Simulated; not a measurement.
# HfSi: a trial structure relaxed

Where does this trial cell of HfSi go when cell and atoms are let free?

Program: an electronic-structure code. Level of theory: DFT PBE, scalar-relativistic, plane waves, PAW. These are calculated values, not measurements.

1 further run of the same task is left out (it didn't finish).

### 1 The system as given

The structure is hexagonal, space group P-6m2 (No. 187). The conventional cell has a = 3.222 Å, b = 3.222 Å, c = 3.137 Å, α = 90.00°, β = 90.00°, γ = 120.00°. Hf (site symmetry -6m2) has 6 Si at 2.43 Å as nearest neighbours. Si (site symmetry -6m2) is surrounded by 6 Hf at 2.43 Å.

As a file:

```cif
data_structure
_symmetry_space_group_name_H-M 'P-6m2'
_symmetry_Int_Tables_number 187
_cell_length_a 3.2220
_cell_length_b 3.2220
_cell_length_c 3.1367
_cell_angle_alpha 90.000
_cell_angle_beta 90.000
_cell_angle_gamma 120.000
_cell_volume 28.20
loop_
_atom_site_label
_atom_site_type_symbol
_atom_site_symmetry_multiplicity
_atom_site_Wyckoff_symbol
_atom_site_fract_x
_atom_site_fract_y
_atom_site_fract_z
_atom_site_occupancy
Hf1 Hf 1 f 0.66667 0.33333 0.50000 1
Si1 Si 1 a 0.00000 0.00000 0.00000 1
```

Recipe of the guess: species swapped into a database cell of WC (P-6m2, No. 187), with Si on the W sites and Hf on the C sites. Its size is a rough estimate.

### 2 The guess as it stands, on a coarse mesh

Input file input.yaml:

```yaml
crystal:
  lattice:
    - [3.22196677, 0.0, 0.0]
    - [-1.61098339, 2.79030507, 0.0]
    - [0.0, 0.0, 3.1367295]
  atoms:
    - { symbol: Hf, position: [0.66666667, 0.33333333, 0.5] }
    - { symbol: Si, position: [0.0, 0.0, 0.0] }
basis:
  ecutwfc: 420
kpoints:
  mp_grid: { grid: [6, 6, 6] }
hamiltonian:
  xc: pbe
scf:
  occupations: { method: gaussian, width: 0.1 }
  lower_state_search: "off"
output:
  forces: true
  stress: true
  eigenvalues: true
```

Started as:

```console
dft run input.yaml --threads 1 --pin off --max-ram 2560MiB --backend cpu --events-out ev --progress --plain --runs-dir out
```

The log of the run (excerpt; [...] marks lines left out):

```text
[...]
SCF converged after 7 iterations
Free energy (F): -16355.487803 eV
[...]
E sigma→0 (E₀):  -16355.481377 eV
Entropy (-TS):   -0.012852 eV (-6.426 meV/atom)
Fermi energy:    20.823683 eV
[...]
--- Forces (eV/Å), atoms counted from 1 ---
  atom   1  Hf     0.00000000     0.00000000     0.00000000
  atom   2  Si     0.00000000    -0.00000000     0.00000000
[...]
--- Stress (GPa, compression-positive) ---
       63.624381      -0.000000       0.000000
       -0.000000      63.624381       0.000000
        0.000000       0.000000      94.756787
  P = ⅓ Tr σ = 74.0018 GPa (740.018 kbar)
--- Band table (eV; the first three rows and the last of 28) ---
  k-point 0: bands = ["-39.7478", "-8.4625", "-8.4625", "-8.3804", "9.1662", "10.2569", "10.3026", "10.3026", "10.3146", "10.3337", "10.3337", "10.3592", "18.3645", "20.0265", "20.0265", "23.8697", "25.4470", "25.4470", "27.9220"]
[...]
```

Wall time 1.4 s (1 thread of Arm Neoverse V2, shared host); peak memory 0.29 GiB.

The probe gives pressure 74.0 GPa, largest force 0.00 eV/Å, gap on this mesh none (metal). A cheap, loose relaxation comes first.

### 3 Rough relaxation on the coarse mesh

input.yaml: that of step 2 with these lines changed.

```diff
@@ -21 +21,6 @@
   eigenvalues: true
+relax:
+  adjacent_minimum: "off"
+  f_tol: 0.04
+  max_steps: 70
+  cell: { stress_tol: 0.4 }
```

Started as:

```console
dft run input.yaml --threads 1 --pin off --max-ram 2560MiB --backend cpu --events-out ev --progress --plain --runs-dir out
```

The log of the run:

```text
Warning: RAYON_NUM_THREADS=1 ignored (pool sized by the plan → 1); use --threads N
Engine: dft, aarch64-unknown-linux-gnu
Pseudopotentials: kind: paw
Pseudopotential: Hf, paw, valence charge 26, recommended cutoff 420 eV (normal), Hf.paw
Pseudopotential: Si, paw, valence charge 4, recommended cutoff 420 eV (normal), Si.paw
Functional definition: PBE
  parameter kappa = 0.804
  parameter beta = 0.06672455060314922
  exchange = pbe_x(kappa = kappa, mu = beta*pi^2/3)
  correlation = pbe_c(beta = beta)
Crystal: 2 atoms, lattice volume = 28.200 Å³
Basis set: ecut = 420 eV, 551 PW (Γ), exchange–correlation on 48×48×48 points (8 copies of the dense FFT grid, shifted against one another)
Bands: 19, of which v1, the nominal top of the filled ones, is band 15 counted from 1 (14 counted from 0)
Symmetry: 12 space group operations
Space group: P-6m2 (ITA 187), of the structure as read, at distance tolerance 3.0e-5 Å
k-points: 28 of 216 (time reversal used)
Non-local potential: Hf, projectors of the file, l = 0: 3, l = 1: 2, l = 2: 2, l = 3: 3
Non-local potential: Si, projectors of the file, l = 0: 2, l = 1: 2, l = 2: 2
PAW form: soft (Blöchl's): semilocal exchange-correlation on the pseudo side does not see the compensation charge
PAW one-centre angular grid: Hf, 590 points (default); XC on 64 Gauss nodes
PAW one-centre angular grid: Si, 110 points (default); XC on 64 Gauss nodes
Initial density: superposition of atomic densities (neutral atoms: chi_scale 0, normalization atom), corrected by the library's trained network
Initial wavefunctions: pseudopotential atomic-orbital guess
Functional: x = pbe(κ = 0.804, μ = 0.2195149727645171), c = pbe(β = 0.06672455060314922)
SCF iter   1: F=—  HF=-16355.504453 eV  |F-HF|=—  |Δ(HF+E_count)|=         —  Δρ=1.18e-2  dr2=5.90e-2  ethr=1.77e-3  ⟨swp⟩=5.0  Hψ=2441  notcnv=0
preconditioner: auto → none  [metal: Δε(μ)=0.060 eV  Ē_g=17.009 eV  σ=0.100 eV  W_gap=0.33  n_scr=8 (ndim 8)  ℏωp=37.0 eV  f_vac=0.000  D(μ)=1.97/eV (n_scr^D=20)  sad-step TF]
SCF iter   2: F=—  HF=-16355.494998 eV  |F-HF|=—  |Δ(HF+E_count)|=   9.46e-3  Δρ=7.60e-3  dr2=2.47e-2  ethr=1.97e-4  ⟨swp⟩=1.0  Hψ=756  notcnv=0
SCF iter   3: F=—  HF=-16355.488716 eV  |F-HF|=—  |Δ(HF+E_count)|=   6.28e-3  Δρ=1.90e-3  dr2=1.39e-3  ethr=8.24e-5  ⟨swp⟩=2.4  Hψ=797  notcnv=0
SCF iter   4: F=—  HF=-16355.487821 eV  |F-HF|=—  |Δ(HF+E_count)|=   8.95e-4  Δρ=5.29e-4  dr2=4.08e-5  ethr=4.65e-6  ⟨swp⟩=2.0  Hψ=953  notcnv=0
SCF iter   5: F=—  HF=-16355.487801 eV  |F-HF|=—  |Δ(HF+E_count)|=   2.05e-5  Δρ=1.35e-4  dr2=2.76e-6  ethr=1.36e-7  ⟨swp⟩=2.1  Hψ=932  notcnv=0
SCF iter   6: F=—  HF=-16355.487803 eV  |F-HF|=—  |Δ(HF+E_count)|=   2.15e-6  Δρ=2.72e-5  dr2=1.10e-7  ethr=9.19e-9  ⟨swp⟩=2.1  Hψ=958  notcnv=0
SCF iter   7: F=-16355.487803 eV  HF=-16355.487803 eV  |F-HF|=2.14e-9  |Δ(HF+E_count)|=   3.00e-8  Δρ=3.99e-6  dr2=3.88e-9  ethr=3.33e-10  ⟨swp⟩=5.4  Hψ=2374  notcnv=0
SCF 1 converged in 7 iterations: F = -16355.487803 eV  dr2 = 3.88e-9
relax step   1: F+E_penalty+E_count = -16355.48780316 eV  Δ(F+E_penalty+E_count) = +0.000e0 eV  max|allowed force component| = 5.551e-17 eV/Å  Δτ_max = 0.0000 Å  P = +74.002 GPa  Ω = 28.200 Å³  (7 SCF iters, dr2 threshold 1.00e-7 eV, accepted)
Crystal: 2 atoms, lattice volume = 31.548 Å³
Basis set: ecut = 420 eV, 635 PW (Γ), exchange–correlation on 48×48×48 points (8 copies of the dense FFT grid, shifted against one another)
Initial density: handed on by an earlier stage of this run
Initial wavefunctions: those handed on with the density
iter 1 solved again at ethr=8.63e-5 eV; its pass at ethr=3.10e-3 eV (dr2=2.59e-2 eV) is discarded
SCF iter   1: F=—  HF=-16356.718323 eV  |F-HF|=—  |Δ(HF+E_count)|=         —  Δρ=8.50e-3  dr2=2.66e-2  ethr=8.63e-5  ⟨swp⟩=2.0  Hψ=3399  notcnv=0
preconditioner: auto → none  [insulator: Δε(μ)=0.113 eV  Ē_g=16.858 eV  σ=0.100 eV  W_gap=0.56  n_scr=8 (ndim 8)  ℏωp=35.0 eV  f_vac=0.000  D(μ)=2.29/eV (n_scr^D=20)  ε∞_Penn≈5.3]
SCF iter   2: F=—  HF=-16356.709593 eV  |F-HF|=—  |Δ(HF+E_count)|=   8.73e-3  Δρ=2.62e-3  dr2=2.42e-3  ethr=8.63e-5  ⟨swp⟩=2.6  Hψ=965  notcnv=0
SCF iter   3: F=—  HF=-16356.708909 eV  |F-HF|=—  |Δ(HF+E_count)|=   6.85e-4  Δρ=1.17e-3  dr2=4.46e-4  ethr=8.08e-6  ⟨swp⟩=2.0  Hψ=864  notcnv=0
SCF iter   4: F=—  HF=-16356.708706 eV  |F-HF|=—  |Δ(HF+E_count)|=   2.03e-4  Δρ=4.47e-4  dr2=2.65e-5  ethr=1.49e-6  ⟨swp⟩=2.0  Hψ=952  notcnv=0
SCF iter   5: F=—  HF=-16356.708708 eV  |F-HF|=—  |Δ(HF+E_count)|=   1.73e-6  Δρ=9.00e-5  dr2=1.30e-6  ethr=8.83e-8  ⟨swp⟩=2.0  Hψ=920  notcnv=0
SCF iter   6: F=—  HF=-16356.708707 eV  |F-HF|=—  |Δ(HF+E_count)|=   3.10e-7  Δρ=3.18e-5  dr2=3.21e-7  ethr=6.67e-10  ⟨swp⟩=7.6  Hψ=3010  notcnv=0
SCF iter   7: F=-16356.708707 eV  HF=-16356.708707 eV  |F-HF|=3.37e-9  |Δ(HF+E_count)|=   1.81e-7  Δρ=4.87e-6  dr2=2.97e-9  ethr=6.67e-10  ⟨swp⟩=5.1  Hψ=2196  notcnv=0
SCF 2 converged in 7 iterations: F = -16356.708707 eV  dr2 = 2.97e-9
relax step   2: F+E_penalty+E_count = -16356.70870722 eV  Δ(F+E_penalty+E_count) = -1.221e0 eV  max|allowed force component| = 2.776e-17 eV/Å  Δτ_max = 0.0000 Å  P = +39.926 GPa  Ω = 31.548 Å³  energy of the carried Pulay correction = -1.703e-3 eV  (7 SCF iters, dr2 threshold 2.00e-7 eV, accepted)
Crystal: 2 atoms, lattice volume = 34.087 Å³
Basis set: ecut = 420 eV, 671 PW (Γ), exchange–correlation on 48×48×48 points (8 copies of the dense FFT grid, shifted against one another)
iter 1 solved again at ethr=8.91e-5 eV; its pass at ethr=3.10e-3 eV (dr2=2.67e-2 eV) is discarded
SCF iter   1: F=—  HF=-16357.286177 eV  |F-HF|=—  |Δ(HF+E_count)|=         —  Δρ=7.17e-3  dr2=2.76e-2  ethr=8.91e-5  ⟨swp⟩=2.0  Hψ=3409  notcnv=0
preconditioner: auto → none  [insulator: Δε(μ)=0.170 eV  Ē_g=16.698 eV  σ=0.100 eV  W_gap=0.61  n_scr=8 (ndim 8)  ℏωp=33.7 eV  f_vac=0.000  D(μ)=1.37/eV (n_scr^D=8)  ε∞_Penn≈5.1]
SCF iter   2: F=—  HF=-16357.277451 eV  |F-HF|=—  |Δ(HF+E_count)|=   8.73e-3  Δρ=2.12e-3  dr2=2.06e-3  ethr=8.91e-5  ⟨swp⟩=2.0  Hψ=805  notcnv=0
SCF iter   3: F=—  HF=-16357.276834 eV  |F-HF|=—  |Δ(HF+E_count)|=   6.17e-4  Δρ=8.93e-4  dr2=2.56e-4  ethr=6.87e-6  ⟨swp⟩=2.1  Hψ=941  notcnv=0
SCF iter   4: F=—  HF=-16357.276754 eV  |F-HF|=—  |Δ(HF+E_count)|=   8.00e-5  Δρ=3.30e-4  dr2=2.13e-5  ethr=8.52e-7  ⟨swp⟩=2.0  Hψ=948  notcnv=0
SCF iter   5: F=—  HF=-16357.276760 eV  |F-HF|=—  |Δ(HF+E_count)|=   6.11e-6  Δρ=8.18e-5  dr2=9.10e-7  ethr=7.09e-8  ⟨swp⟩=2.2  Hψ=936  notcnv=0
SCF iter   6: F=-16357.276760 eV  HF=-16357.276760 eV  |F-HF|=6.91e-8  |Δ(HF+E_count)|=   4.90e-8  Δρ=1.97e-5  dr2=7.47e-8  ethr=6.67e-10  ⟨swp⟩=7.1  Hψ=2922  notcnv=0
SCF 3 converged in 6 iterations: F = -16357.276760 eV  dr2 = 7.47e-8
relax step   3: F+E_penalty+E_count = -16357.27675991 eV  Δ(F+E_penalty+E_count) = -5.681e-1 eV  max|allowed force component| = 1.850e-17 eV/Å  Δτ_max = 0.0000 Å  P = +21.089 GPa  Ω = 34.087 Å³  energy of the carried Pulay correction = -2.900e-3 eV  (6 SCF iters, dr2 threshold 2.00e-7 eV, accepted)
[... from here on, the SCF cycles and remarks between the steps are left out ...]
relax step   4: F+E_penalty+E_count = -16357.55379839 eV  Δ(F+E_penalty+E_count) = -2.770e-1 eV  max|allowed force component| = 2.544e-17 eV/Å  Δτ_max = 0.0000 Å  P = +8.974 GPa  Ω = 36.237 Å³  energy of the carried Pulay correction = -3.863e-3 eV  (6 SCF iters, dr2 threshold 2.00e-7 eV, accepted)
relax step   5: F+E_penalty+E_count = -16357.67444066 eV  Δ(F+E_penalty+E_count) = -1.206e-1 eV  max|allowed force component| = 6.014e-17 eV/Å  Δτ_max = 0.0000 Å  P = +2.562 GPa  Ω = 37.377 Å³  energy of the carried Pulay correction = -4.397e-3 eV  (6 SCF iters, dr2 threshold 2.00e-7 eV, accepted)
relax step   6: F+E_penalty+E_count = -16357.74164098 eV  Δ(F+E_penalty+E_count) = -6.720e-2 eV  max|allowed force component| = 4.626e-17 eV/Å  Δτ_max = 0.0000 Å  P = +0.174 GPa  Ω = 37.338 Å³  energy of the carried Pulay correction = -4.481e-3 eV  (6 SCF iters, dr2 threshold 2.00e-7 eV, accepted)
relax step   7: F+E_penalty+E_count = -16357.78444950 eV  Δ(F+E_penalty+E_count) = -4.281e-2 eV  max|allowed force component| = 3.238e-17 eV/Å  Δτ_max = 0.0000 Å  P = -0.063 GPa  Ω = 36.576 Å³  energy of the carried Pulay correction = -4.288e-3 eV  (6 SCF iters, dr2 threshold 2.00e-7 eV, accepted)
relax step   8: F+E_penalty+E_count = -16357.78556982 eV  Δ(F+E_penalty+E_count) = -1.120e-3 eV  max|allowed force component| = 5.089e-17 eV/Å  Δτ_max = 0.0000 Å  P = -0.500 GPa  Ω = 36.364 Å³  energy of the carried Pulay correction = -4.245e-3 eV  (6 SCF iters, dr2 threshold 2.00e-7 eV, accepted)
relax step   9: F+E_penalty+E_count = -16357.78683747 eV  Δ(F+E_penalty+E_count) = -1.268e-3 eV  max|allowed force component| = 3.354e-17 eV/Å  Δτ_max = 0.0000 Å  P = -0.070 GPa  Ω = 36.375 Å³  energy of the carried Pulay correction = -4.234e-3 eV  (5 SCF iters, dr2 threshold 2.00e-7 eV, accepted)
relax step  10: F+E_penalty+E_count = -16357.85679910 eV  Δ(F+E_penalty+E_count) = -6.996e-2 eV  max|allowed force component| = 4.395e-17 eV/Å  Δτ_max = 0.0000 Å  P = +2.178 GPa  Ω = 36.375 Å³  stress off target by 5.44e0 GPa  SCF on the basis re-selected at this cell (its energy is not comparable with the rows above)  (7 SCF iters)
relax step  11: F+E_penalty+E_count = -16357.87145111 eV  Δ(F+E_penalty+E_count) = -1.465e-2 eV  max|allowed force component| = 9.252e-18 eV/Å  Δτ_max = 0.0000 Å  P = +0.753 GPa  Ω = 36.537 Å³  energy of the carried Pulay correction = -1.921e-5 eV  (7 SCF iters, dr2 threshold 2.00e-7 eV, accepted)
relax step  12: F+E_penalty+E_count = -16357.87323627 eV  Δ(F+E_penalty+E_count) = -1.785e-3 eV  max|allowed force component| = 9.252e-18 eV/Å  Δτ_max = 0.0000 Å  P = -0.097 GPa  Ω = 36.697 Å³  energy of the carried Pulay correction = -5.140e-5 eV  (5 SCF iters, dr2 threshold 2.00e-7 eV, accepted)
iter 1 solved again at ethr=1.22e-8 eV; its pass at ethr=3.10e-3 eV (dr2=3.66e-6 eV) is discarded
SCF iter   1: F=—  HF=-16357.873304 eV  |F-HF|=—  |Δ(HF+E_count)|=         —  Δρ=3.63e-5  dr2=1.22e-7  ethr=1.22e-8  ⟨swp⟩=3.3  Hψ=3931  notcnv=0
preconditioner: auto → none  [metal: Δε(μ)=0.037 eV  Ē_g=16.419 eV  σ=0.100 eV  W_gap=0.20  n_scr=8 (ndim 8)  ℏωp=32.4 eV  f_vac=0.000  D(μ)=2.03/eV (n_scr^D=22)]
SCF iter   2: F=—  HF=-16357.873312 eV  |F-HF|=—  |Δ(HF+E_count)|=   8.24e-6  Δρ=1.89e-5  dr2=4.31e-8  ethr=4.08e-10  ⟨swp⟩=2.0  Hψ=956  notcnv=0
SCF iter   3: F=—  HF=-16357.873312 eV  |F-HF|=—  |Δ(HF+E_count)|=   3.20e-8  Δρ=9.99e-6  dr2=1.69e-8  ethr=1.44e-10  ⟨swp⟩=2.0  Hψ=948  notcnv=0
SCF iter   4: F=—  HF=-16357.873312 eV  |F-HF|=—  |Δ(HF+E_count)|=   1.46e-8  Δρ=3.96e-6  dr2=8.87e-9  ethr=5.62e-11  ⟨swp⟩=2.0  Hψ=843  notcnv=0
SCF iter   5: F=-16357.873312 eV  HF=-16357.873312 eV  |F-HF|=1.00e-10  |Δ(HF+E_count)|=  1.75e-10  Δρ=9.51e-7  dr2=1.35e-10  ethr=4.27e-12  ⟨swp⟩=3.2  Hψ=2068  notcnv=0
SCF 13 converged in 5 iterations: F = -16357.873312 eV  dr2 = 1.35e-10
relax step  13: F+E_penalty+E_count = -16357.87331235 eV  Δ(F+E_penalty+E_count) = -7.608e-5 eV  max|allowed force component| = 3.238e-17 eV/Å  Δτ_max = 0.0000 Å  P = -0.099 GPa  Ω = 36.697 Å³  stress off target by 2.63e-1 GPa  SCF on the basis re-selected at this cell (its energy is not comparable with the rows above)  (5 SCF iters)
basis re-selected at this cell: Δ(F+E_penalty+E_count) = -7.608e-5 eV, ΔP = -0.001 GPa vs the last step (what re-selecting the basis moved, of the pressure what is left beyond the Pulay correction that the steps carried, after the strain that the cell walked since its last selection, with what the two solves' SCF thresholds leave and, on support functions, any second-order correction that the steps lacked; it is no measure of the basis error at this ecutwfc). This SCF's stress stands 2.63e-1 GPa from its target on what of the cell is left free (relax.cell.stress_tol is 4.00e-1 GPa) and its largest allowed force component is 3.24e-17 eV/Å (relax.f_tol is 4.00e-2 eV/Å): within both
SCF converged after 5 iterations
Free energy (F): -16357.873312 eV
Harris-Foulkes:  -16357.873312 eV  (|F-HF|=1.00e-10)
Internal energy: -16357.863155 eV  (E = F + TS)
E sigma→0 (E₀):  -16357.868233 eV
Entropy (-TS):   -0.010158 eV (-5.079 meV/atom)
Fermi energy:    15.861881 eV
--- Per-component energies (eV) ---
  E_band       = -19.650336
  E_kinetic    = 464.366687
  E_local      = -6247.841731  (includes V_loc(G=0)·N_el)
  E_nonlocal   = -1218.895671
  E_hartree    = 2937.918616
  E_xc         = -355.842821
  E_vxc        = -313.806595  (∫ρ·V_xc dr)
  E_paw        = -7440.009043  (= ΣΔE_a)
  E_vpaw       = 1420.688967  (= ΣTr[D̂ρ^β])
  E_aug_tail   = 0.000005  (compensation charges beyond the density's cutoff)
  E_ewald      = -4497.559196
  E_smearing   = -0.010158  (= −TS)
  E_closure    = -0.000000  (closes the sum)
  Σ components = -16357.873312   (vs F -16357.873312, Δ=0.00e0)
--- Forces (eV/Å), atoms counted from 1 ---
  atom   1  Hf     0.00000000    -0.00000000     0.00000000
  atom   2  Si    -0.00000000     0.00000000     0.00000000
  max |Σ_I F_I| component: 4.63e-17 eV/Å
--- Stress (GPa, compression-positive) ---
       -0.262787       0.000000       0.000000
       -0.000000      -0.262787       0.000000
        0.000000       0.000000       0.229747
  P = ⅓ Tr σ = -0.0986 GPa (-0.986 kbar)
--- Band table (eV; the first three rows and the last of 28) ---
  k-point 0: bands = ["-45.7346", "-14.5557", "-14.0910", "-14.0910", "4.2916", "4.2939", "4.3085", "4.3085", "4.3209", "4.3209", "4.3874", "5.1015", "12.9812", "14.4359", "16.9756", "16.9756", "19.8304", "19.8304", "22.6843"]
  k-point 1: bands = ["-45.7345", "-14.5658", "-14.0906", "-14.0906", "4.2907", "4.2960", "4.3081", "4.3081", "4.3216", "4.3216", "4.3874", "5.3820", "11.8509", "15.2386", "17.0685", "17.0685", "19.3915", "19.3915", "22.9165"]
  k-point 2: bands = ["-45.7343", "-14.5858", "-14.0898", "-14.0898", "4.2890", "4.2985", "4.3075", "4.3075", "4.3232", "4.3232", "4.3874", "6.1236", "10.2154", "16.1360", "17.2881", "17.2881", "18.7538", "18.7538", "22.6729"]
  k-point 27: bands = ["-45.6892", "-14.5277", "-14.5124", "-14.4692", "4.3006", "4.3011", "4.3074", "4.3161", "4.3174", "4.3198", "4.3658", "9.6083", "12.0787", "13.6015", "13.9222", "15.9569", "17.7214", "21.3619", "21.6566"]
--- Relaxed structure (11 steps of the walk, 11 accepted, 2 SCFs on fresh bases) ---
  F+E_penalty+E_count = -16357.87331235 eV   max|allowed force component| = 3.238e-17 eV/Å   (the final SCF, on the basis selected at the relaxed cell)
  cell:  # Å, volume = 36.6971 Å³
    - [3.1737537382839043, 2.843554364779221e-9, 0.0]
    - [-1.5868768716045425, 2.748551361287913, 0.0]
    - [0.0, 0.0, 4.206830401820356]
  atoms:
    - { symbol: Hf, position: [0.6666666666666667, 0.3333333333333333, 0.49999999999999994] }
    - { symbol: Si, position: [-9.251858607474692e-18, -1.850371700815422e-17, 0.0] }
```

It took 22 s on 1 thread of Arm Neoverse V2, shared host; peak memory 0.32 GiB.

The steps of the relaxation:

| step | energy from step 1 (eV/cell) | largest force component (eV/Å) | pressure (GPa) | volume (Å³) |
| --- | --- | --- | --- | --- |
| 1 | 0.0000 | 0.0000 | 74.00 | 28.20 |
| 2 | -1.2209 | 0.0000 | 39.93 | 31.55 |
| 3 | -1.7890 | 0.0000 | 21.09 | 34.09 |
| 4 | -2.0660 | 0.0000 | 8.97 | 36.24 |
| 5 | -2.1866 | 0.0000 | 2.56 | 37.38 |
| 6 | -2.2538 | 0.0000 | 0.17 | 37.34 |
| 7 | -2.2966 | 0.0000 | -0.06 | 36.58 |
| 8 | -2.2978 | 0.0000 | -0.50 | 36.36 |
| 9 | -2.2990 | 0.0000 | -0.07 | 36.38 |
| 10 | -2.3690 | 0.0000 | 2.18 | 36.38 |
| 11 | -2.3836 | 0.0000 | 0.75 | 36.54 |
| 12 | -2.3854 | 0.0000 | -0.10 | 36.70 |
| 13 | -2.3855 | 0.0000 | -0.10 | 36.70 |

Step 1 is the start. Steps 10, 13 each repeat the geometry before them on a plane-wave basis chosen anew, so the energy can jump there without any move.

|  | before | after | change |
| --- | --- | --- | --- |
| a (Å) | 3.222 | 3.174 | -1.5 % |
| b (Å) | 3.222 | 3.174 | -1.5 % |
| c (Å) | 3.137 | 4.207 | +34.1 % |
| volume (Å³/atom) | 14.10 | 18.35 | +30.1 % |
| shortest distance (Å) | 2.433 | 2.790 | +14.7 % |
| space group (0.01 Å) | P-6m2 | P-6m2 | same |

Forces and stress were held to the start's 12 operations: a distortion of lower symmetry was not tested.

[end of part 1 of 2]
